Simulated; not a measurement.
**Ionisation of Sc⁺: one atom, several choices of relativity**

Aim: the ionisation energy of Sc⁺ ([Ar] 3d1 4s1) to Sc²⁺ ([Ar] 3d1) for each choice of relativity, and which comes nearest the tabulated value.

The numbers are computed with a radial shooting solver on a logarithmic mesh, Libxc functionals (Kohn-Sham, LDA (Slater exchange, Perdew-Wang correlation), spin-unpolarised, spherical densities), except any that are marked as measured or tabulated.

**The experiment to reproduce.**

From NIST Atomic Spectra Database: ionisation energy of Sc⁺ 12.7998 eV.

The runs below are set against these values where they give the same quantity.

### 1 What is computed

* element: scandium (Z = 21)
* charge: +1
* electrons: 20
* configuration: [Ar] 3d1 4s1
* ion: Sc²⁺, [Ar] 3d1
* choices: non-relativistic; scalar-relativistic; Dirac, 2j+1 shares; Dirac, low j first; scalar-relativistic, finite nucleus; Dirac, 2j+1 shares, finite nucleus; Dirac, c × 5; Dirac, c × 10; Dirac, c × 3

In the logs a row gives level, spin channel, occupation and eigenvalue; Etot, Ekin, Encl (electron-nucleus), Eh (Hartree) and Exc are energies, all in hartree; err is the last residual, it the number of iterations.

### 2 non-relativistic: Sc⁺

Input:

```text
Z 21
configuration [Ar] 3d1 4s1 4p0 5s0
relativity non-relativistic
functional lda,pw
spin unpolarised
nucleus point
```

Output:

```text
1s      1   2.0000        -160.44795852
2s      1   2.0000         -17.46627525
2p      1   6.0000         -14.50017530
3s      1   2.0000          -2.24779820
3p      1   6.0000          -1.49223001
3d      1   1.0000          -0.38069842
4s      1   1.0000          -0.36355916
4p      1   0.0000          -0.23792692
5s      1   0.0000          -0.10828461
Etot -758.4140399219528
Ekin 757.2807860317855
Encl -1792.217332978838
Eh 313.2590493316085
Exc -36.73654230650892
err 5.803722020872017e-10
it 14
```

4s is the highest filled level (-9.893 eV).

Radial moments (bohr):

```csv
level,occupation,energy (eV),<r>,outermost maximum (interpolated),90 % within,nodes
2s,2,-475.28,0.3472,0.287,0.540,1
2p,6,-394.57,0.3091,0.233,0.509,0
3s,2,-61.166,1.083,0.932,1.63,2
3p,6,-40.606,1.171,0.968,1.81,1
3d,1,-10.359,1.685,1.08,2.94,0
4s,1,-9.893,3.351,2.91,4.94,3
4p,0,-6.474,4.078,3.53,6.04,2
5s,0,-2.947,7.786,7.24,11.2,4
```

Radial density 4πr²ρ:

```csv
r (bohr),4πr²ρ (e/bohr)
0.00322,0.7018
0.00501,1.570
0.00777,3.371
0.0121,6.788
0.0187,12.39
0.0291,19.44
0.0452,24.39
0.0701,22.81
0.109,18.41
0.169,22.04
0.263,25.79
0.408,14.26
0.633,7.008
0.983,8.863
1.53,4.241
2.37,0.9576
3.68,0.3594
5.71,0.05266
```

### 3 non-relativistic: Sc²⁺

Input:

```text
Z 21
configuration [Ar] 3d1
relativity non-relativistic
functional lda,pw
spin unpolarised
nucleus point
```

Output:

```text
1s      1   2.0000        -160.76286538
2s      1   2.0000         -17.77554441
2p      1   6.0000         -14.80993642
3s      1   2.0000          -2.55437777
3p      1   6.0000          -1.79751822
3d      1   1.0000          -0.67055271
Etot -757.940785060719
Ekin 756.8235274850819
Encl -1785.4526130766765
Eh 307.2571150331853
Exc -36.56881450230986
err 8.255357717895661e-11
it 14
```

Δ-SCF with non-relativistic: 12.878 eV.

### 4 scalar-relativistic: Sc⁺

Input:

```text
Z 21
configuration [Ar] 3d1 4s1 4p0 5s0
relativity scalar-relativistic
functional lda,pw
spin unpolarised
nucleus point
c 137.035999084
```

Output:

```text
1s      1   2.0000        -161.41579365
2s      1   2.0000         -17.64127532
2p      1   6.0000         -14.52052568
3s      1   2.0000          -2.27092339
3p      1   6.0000          -1.49345285
3d      1   1.0000          -0.37591945
4s      1   1.0000          -0.36577375
4p      1   0.0000          -0.23781345
5s      1   0.0000          -0.10863051
Etot -762.060381272071
Ekin 767.4049858221777
Encl -1807.045049489825
Eh 314.51100128210805
Exc -36.93131888653167
err 5.624331639162683e-10
it 14
```

4s is the highest filled level (-9.953 eV).

### 5 scalar-relativistic: Sc²⁺

Input:

```text
Z 21
configuration [Ar] 3d1
relativity scalar-relativistic
functional lda,pw
spin unpolarised
nucleus point
c 137.035999084
```

Output:

```text
1s      1   2.0000        -161.73175933
2s      1   2.0000         -17.95149042
2p      1   6.0000         -14.83122300
3s      1   2.0000          -2.57845235
3p      1   6.0000          -1.79966012
3d      1   1.0000          -0.66621921
Etot -761.5842878207903
Ekin 766.9417873401073
Encl -1800.253993123276
Eh 308.4907187833033
Exc -36.762800820924994
err 8.755475604680548e-11
it 14
```

Δ-SCF with scalar-relativistic: 12.955 eV.

### 6 Dirac, 2j+1 shares: Sc⁺

Input:

```text
Z 21
configuration [Ar] 3d1 4s1 4p0 5s0
relativity Dirac
functional lda,pw
spin unpolarised
j_filling average
nucleus point
c 137.035999084
```

Output:

```text
1s1/2   1   2.0000        -161.39078422
2s1/2   1   2.0000         -17.63779312
2p1/2   1   2.0000         -14.63054742
2p3/2   1   4.0000         -14.46041295
3s1/2   1   2.0000          -2.27062998
3p1/2   1   2.0000          -1.50593319
3p3/2   1   4.0000          -1.48693729
3d3/2   1   0.4000          -0.37668654
3d5/2   1   0.6000          -0.37546027
4s1/2   1   1.0000          -0.36575233
4p1/2   1   0.0000          -0.23881981
4p3/2   1   0.0000          -0.23729408
5s1/2   1   0.0000          -0.10862681
Etot -762.0666374050005
Ekin 768.3212771932588
Encl -1808.0423243480832
Eh 314.60158109168526
Exc -36.947171341861335
err 5.562937043620887e-10
it 14
```

4s1/2 is the highest filled level (-9.953 eV).

### 7 Dirac, 2j+1 shares: Sc²⁺

Settings, as their differences from step 6:

```diff
@@ -1,3 +1,3 @@
 Z 21
-configuration [Ar] 3d1 4s1 4p0 5s0
+configuration [Ar] 3d1
 relativity Dirac
```

Output:

```text
1s1/2   1   2.0000        -161.70681726
2s1/2   1   2.0000         -17.94801944
2p1/2   1   2.0000         -14.94128223
2p3/2   1   4.0000         -14.77111149
3s1/2   1   2.0000          -2.57815399
3p1/2   1   2.0000          -1.81219701
3p3/2   1   4.0000          -1.79310691
3d3/2   1   0.4000          -0.66705756
3d5/2   1   0.6000          -0.66570540
Etot -761.5905453037
Ekin 767.8554948163842
Encl -1801.2485173460789
Eh 308.58107467160517
Exc -36.77859744561043
err 8.760359956017075e-11
it 14
```

Dirac, 2j+1 shares gives an ionisation energy of 12.955 eV.

### 8 Dirac, low j first: Sc⁺

Input:

```text
Z 21
configuration [Ar] 3d1 4s1 4p0 5s0
relativity Dirac
functional lda,pw
spin unpolarised
j_filling energy
nucleus point
c 137.035999084
```

Output:

```text
1s1/2   1   2.0000        -161.39022065
2s1/2   1   2.0000         -17.63719845
2p1/2   1   2.0000         -14.62995015
2p3/2   1   4.0000         -14.45981597
3s1/2   1   2.0000          -2.27029696
3p1/2   1   2.0000          -1.50562225
3p3/2   1   4.0000          -1.48662853
3d3/2   1   1.0000          -0.37645959
3d5/2   1   0.0000          -0.37523400
4s1/2   1   1.0000          -0.36568773
4p1/2   1   0.0000          -0.23877635
4p3/2   1   0.0000          -0.23725107
5s1/2   1   0.0000          -0.10861700
Etot -762.0673729619754
Ekin 768.3234369052041
Encl -1808.0535733380282
Eh 314.61046400408543
Exc -36.94770053323664
err 5.557318777124898e-10
it 14
```

4s1/2 is the highest filled level (-9.951 eV).

### 9 Dirac, low j first: Sc²⁺

Settings, as their differences from step 8:

```diff
@@ -1,3 +1,3 @@
 Z 21
-configuration [Ar] 3d1 4s1 4p0 5s0
+configuration [Ar] 3d1
 relativity Dirac
```

Output:

```text
1s1/2   1   2.0000        -161.70626432
2s1/2   1   2.0000         -17.94744584
2p1/2   1   2.0000         -14.94070443
2p3/2   1   4.0000         -14.77053409
3s1/2   1   2.0000          -2.57785070
3p1/2   1   2.0000          -1.81191357
3p3/2   1   4.0000          -1.79282550
3d3/2   1   1.0000          -0.66683318
3d5/2   1   0.0000          -0.66548153
Etot -761.5913564475267
Ekin 767.8578830354719
Encl -1801.259595468245
Eh 308.5894871930741
Exc -36.779131207827874
err 8.727898538995132e-11
it 14
```

Δ-SCF with Dirac, low j first: 12.953 eV.

### 10 scalar-relativistic, finite nucleus: Sc⁺

Input:

```text
Z 21
configuration [Ar] 3d1 4s1 4p0 5s0
relativity scalar-relativistic
functional lda,pw
spin unpolarised
nucleus finite rms 3.5459 fm
c 137.035999084
```

Output:

```text
1s      1   2.0000        -161.41518715
2s      1   2.0000         -17.64122606
2p      1   6.0000         -14.52053279
3s      1   2.0000          -2.27091709
3p      1   6.0000          -1.49345398
3d      1   1.0000          -0.37591999
4s      1   1.0000          -0.36577321
4p      1   0.0000          -0.23781365
5s      1   0.0000          -0.10863043
Etot -762.0589481892654
Ekin 767.40043501469
Encl -1807.0389349615234
Eh 314.5108291945139
Exc -36.93127743694586
err 5.62594563250525e-10
it 14
```

4s is the highest filled level (-9.953 eV).

### 11 scalar-relativistic, finite nucleus: Sc²⁺

Input:

```text
Z 21
configuration [Ar] 3d1
relativity scalar-relativistic
functional lda,pw
spin unpolarised
nucleus finite rms 3.5459 fm
c 137.035999084
```

Output:

```text
1s      1   2.0000        -161.73115251
2s      1   2.0000         -17.95144086
2p      1   6.0000         -14.83122981
3s      1   2.0000          -2.57844574
3p      1   6.0000          -1.79966096
3d      1   1.0000          -0.66621953
Etot -761.5828554515049
Ekin 766.9372387699101
Encl -1800.247887074189
Eh 308.4905524913818
Exc -36.76275963860778
err 8.754104459349804e-11
it 14
```

Δ-SCF with scalar-relativistic, finite nucleus: 12.955 eV.

### 12 Dirac, 2j+1 shares, finite nucleus: Sc⁺

Input:

```text
Z 21
configuration [Ar] 3d1 4s1 4p0 5s0
relativity Dirac
functional lda,pw
spin unpolarised
j_filling average
nucleus finite rms 3.5459 fm
c 137.035999084
```

Output:

```text
1s1/2   1   2.0000        -161.39017818
2s1/2   1   2.0000         -17.63774392
2p1/2   1   2.0000         -14.63055446
2p3/2   1   4.0000         -14.46042006
3s1/2   1   2.0000          -2.27062368
3p1/2   1   2.0000          -1.50593431
3p3/2   1   4.0000          -1.48693841
3d3/2   1   0.4000          -0.37668708
3d5/2   1   0.6000          -0.37546081
4s1/2   1   1.0000          -0.36575179
4p1/2   1   0.0000          -0.23882000
4p3/2   1   0.0000          -0.23729427
5s1/2   1   0.0000          -0.10862672
Etot -762.0652039167653
Ekin 768.3165308631384
Encl -1808.0360129024043
Eh 314.6014075878487
Exc -36.94712946534799
err 5.562332731125717e-10
it 14
```

Highest occupied level: 4s1/2 at -9.953 eV.

### 13 Dirac, 2j+1 shares, finite nucleus: Sc²⁺

Settings, as their differences from step 12:

```diff
@@ -1,3 +1,3 @@
 Z 21
-configuration [Ar] 3d1 4s1 4p0 5s0
+configuration [Ar] 3d1
 relativity Dirac
```

Output:

```text
1s1/2   1   2.0000        -161.70621090
2s1/2   1   2.0000         -17.94796993
2p1/2   1   2.0000         -14.94128897
2p3/2   1   4.0000         -14.77111830
3s1/2   1   2.0000          -2.57814740
3p1/2   1   2.0000          -1.81219784
3p3/2   1   4.0000          -1.79310774
3d3/2   1   0.4000          -0.66705789
3d5/2   1   0.6000          -0.66570572
Etot -761.5891125286643
Ekin 767.8507508528628
Encl -1801.2422145044784
Eh 308.5809069597676
Exc -36.778555836816324
err 8.760013622835886e-11
it 14
```

Dirac, 2j+1 shares, finite nucleus gives an ionisation energy of 12.955 eV.

### 14 Dirac, c × 5: Sc⁺

Input:

```text
Z 21
configuration [Ar] 3d1 4s1 4p0 5s0
relativity Dirac
functional lda,pw
spin unpolarised
j_filling average
nucleus point
c 685.18
```

Output:

```text
1s1/2   1   2.0000        -160.48526073
2s1/2   1   2.0000         -17.47304700
2p1/2   1   2.0000         -14.50532638
2p3/2   1   4.0000         -14.49860255
3s1/2   1   2.0000          -2.24869867
3p1/2   1   2.0000          -1.49277045
3p3/2   1   4.0000          -1.49202005
3d3/2   1   0.4000          -0.38053770
3d5/2   1   0.6000          -0.38048781
4s1/2   1   1.0000          -0.36364553
4p1/2   1   0.0000          -0.23796206
4p3/2   1   0.0000          -0.23790177
5s1/2   1   0.0000          -0.10829806
Etot -758.558547147694
Ekin 757.7143734795175
Encl -1792.840271594599
Eh 313.3122103396421
Exc -36.74485937225447
err 5.804680547674888e-10
it 14
```

The top filled level is 4s1/2, -9.895 eV.

### 15 Dirac, c × 5: Sc²⁺

Input:

```text
Z 21
configuration [Ar] 3d1
relativity Dirac
functional lda,pw
spin unpolarised
j_filling average
nucleus point
c 685.18
```

Output:

```text
1s1/2   1   2.0000        -160.80021212
2s1/2   1   2.0000         -17.78235404
2p1/2   1   2.0000         -14.81512601
2p3/2   1   4.0000         -14.80840079
3s1/2   1   2.0000          -2.55531573
3p1/2   1   2.0000          -1.79809740
3p3/2   1   4.0000          -1.79734324
3d3/2   1   0.4000          -0.67041257
3d5/2   1   0.6000          -0.67035772
Etot -758.0851804252172
Ekin 757.2567821374628
Encl -1786.0744044045005
Eh 307.30954014467113
Exc -36.5770983028507
err 8.27586044829057e-11
it 14
```

Dirac, c × 5 gives an ionisation energy of 12.881 eV.

### 16 Dirac, c × 10: Sc⁺

Input:

```text
Z 21
configuration [Ar] 3d1 4s1 4p0 5s0
relativity Dirac
functional lda,pw
spin unpolarised
j_filling average
nucleus point
c 1370.35999
```

Output:

```text
1s1/2   1   2.0000        -160.45728091
2s1/2   1   2.0000         -17.46796751
2p1/2   1   2.0000         -14.50146258
2p3/2   1   4.0000         -14.49978225
3s1/2   1   2.0000          -2.24802322
3p1/2   1   2.0000          -1.49236506
3p3/2   1   4.0000          -1.49217753
3d3/2   1   0.4000          -0.38065824
3d5/2   1   0.6000          -0.38064576
4s1/2   1   1.0000          -0.36358074
4p1/2   1   0.0000          -0.23793570
4p3/2   1   0.0000          -0.23792063
5s1/2   1   0.0000          -0.10828797
Etot -758.4501544352994
Ekin 757.389121412738
Encl -1792.3729905309326
Eh 313.2723354258763
Exc -36.73862074298093
err 5.804790181571671e-10
it 14
```

The top filled level is 4s1/2, -9.894 eV.

### 17 Dirac, c × 10: Sc²⁺

Settings, as their differences from step 16:

```diff
@@ -1,3 +1,3 @@
 Z 21
-configuration [Ar] 3d1 4s1 4p0 5s0
+configuration [Ar] 3d1
 relativity Dirac
```

Output:

```text
1s1/2   1   2.0000        -160.77219889
2s1/2   1   2.0000         -17.77724613
2p1/2   1   2.0000         -14.81123332
2p3/2   1   4.0000         -14.80955264
3s1/2   1   2.0000          -2.55461216
3p1/2   1   2.0000          -1.79766295
3p3/2   1   4.0000          -1.79747449
3d3/2   1   0.4000          -0.67051768
3d5/2   1   0.6000          -0.67050396
Etot -757.9768716212844
Ekin 756.9317797295939
Encl -1785.6079839307854
Eh 307.27021720681694
Exc -36.57088462690993
err 8.262083764827482e-11
it 14
```

Δ-SCF with Dirac, c × 10: 12.879 eV.

### 18 Dirac, c × 3: Sc⁺

Input:

```text
Z 21
configuration [Ar] 3d1 4s1 4p0 5s0
relativity Dirac
functional lda,pw
spin unpolarised
j_filling average
nucleus point
c 411.108
```

Output:

```text
1s1/2   1   2.0000        -160.55165924
2s1/2   1   2.0000         -17.48510373
2p1/2   1   2.0000         -14.51449680
2p3/2   1   4.0000         -14.49580293
3s1/2   1   2.0000          -2.25030210
3p1/2   1   2.0000          -1.49373280
3p3/2   1   4.0000          -1.49164644
3d3/2   1   0.4000          -0.38025203
3d5/2   1   0.6000          -0.38011362
4s1/2   1   1.0000          -0.36379935
4p1/2   1   0.0000          -0.23802464
4p3/2   1   0.0000          -0.23785702
5s1/2   1   0.0000          -0.10832202
Etot -758.8157731430598
Ekin 758.4868182531709
Encl -1793.9497527052358
Eh 313.4068284742166
Exc -36.75966716521144
err 5.805162933961794e-10
it 14
```

4s1/2 is the highest filled level (-9.899 eV).

### 19 Dirac, c × 3: Sc²⁺

Input:

```text
Z 21
configuration [Ar] 3d1
relativity Dirac
functional lda,pw
spin unpolarised
j_filling average
nucleus point
c 411.108
```

Output:

```text
1s1/2   1   2.0000        -160.86668990
2s1/2   1   2.0000         -17.79447817
2p1/2   1   2.0000         -14.82436501
2p3/2   1   4.0000         -14.80566724
3s1/2   1   2.0000          -2.55698588
3p1/2   1   2.0000          -1.79912866
3p3/2   1   4.0000          -1.79703186
3d3/2   1   0.4000          -0.67016350
3d5/2   1   0.6000          -0.67001130
Etot -758.3422072256185
Ekin 758.0286336280831
Encl -1787.1818426196205
Eh 307.40284860669
Exc -36.59184684077107
err 8.310755847496984e-11
it 14
```

Δ-SCF with Dirac, c × 3: 12.886 eV.

### 20 All runs together

```csv
relativity,E(Sc⁺) (hartree),Δ-SCF (eV),−ε(HOMO) (eV),<r> HOMO (bohr),error (eV)
non-relativistic,-758.41404,12.878,9.893,3.351,+0.08
scalar-relativistic,-762.06038,12.955,9.953,3.334,+0.16
"Dirac, 2j+1 shares",-762.06664,12.955,9.953,3.334,+0.16
"Dirac, low j first",-762.06737,12.953,9.951,3.334,+0.15
"scalar-relativistic, finite nucleus",-762.05895,12.955,9.953,3.334,+0.16
"Dirac, 2j+1 shares, finite nucleus",-762.06520,12.955,9.953,3.334,+0.16
"Dirac, c × 5",-758.55855,12.881,9.895,3.350,+0.08
"Dirac, c × 10",-758.45015,12.879,9.894,3.351,+0.08
"Dirac, c × 3",-758.81577,12.886,9.899,3.349,+0.09
```

The NIST Atomic Spectra Database lists 12.800 eV (measured). Nearest is non-relativistic (+0.08 eV off), farthest scalar-relativistic (+0.16 eV). A non-relativistic run comes nearest only by cancelling errors. Runs with a scaled speed of light are not ranked. The ionisation energies span 0.08 eV, the total energies of Sc⁺ 99.4 eV (scaled speeds of light included): most of the change in the total cancels in the difference. From the non-relativistic level to Dirac, 2j+1 shares, finite nucleus the 1s level goes from -4366.0 to -4391.7 eV and the ionisation energy moves by +0.08 eV. Levels marked c × scale the speed of light and are no model of nature. Spin polarisation and multiplet splitting of open shells are left out at every level.

Run times: 18 timed runs behind this needed 0.06 to 0.12 s of wall time each (median 0.09 s), on one thread (processor not recorded).
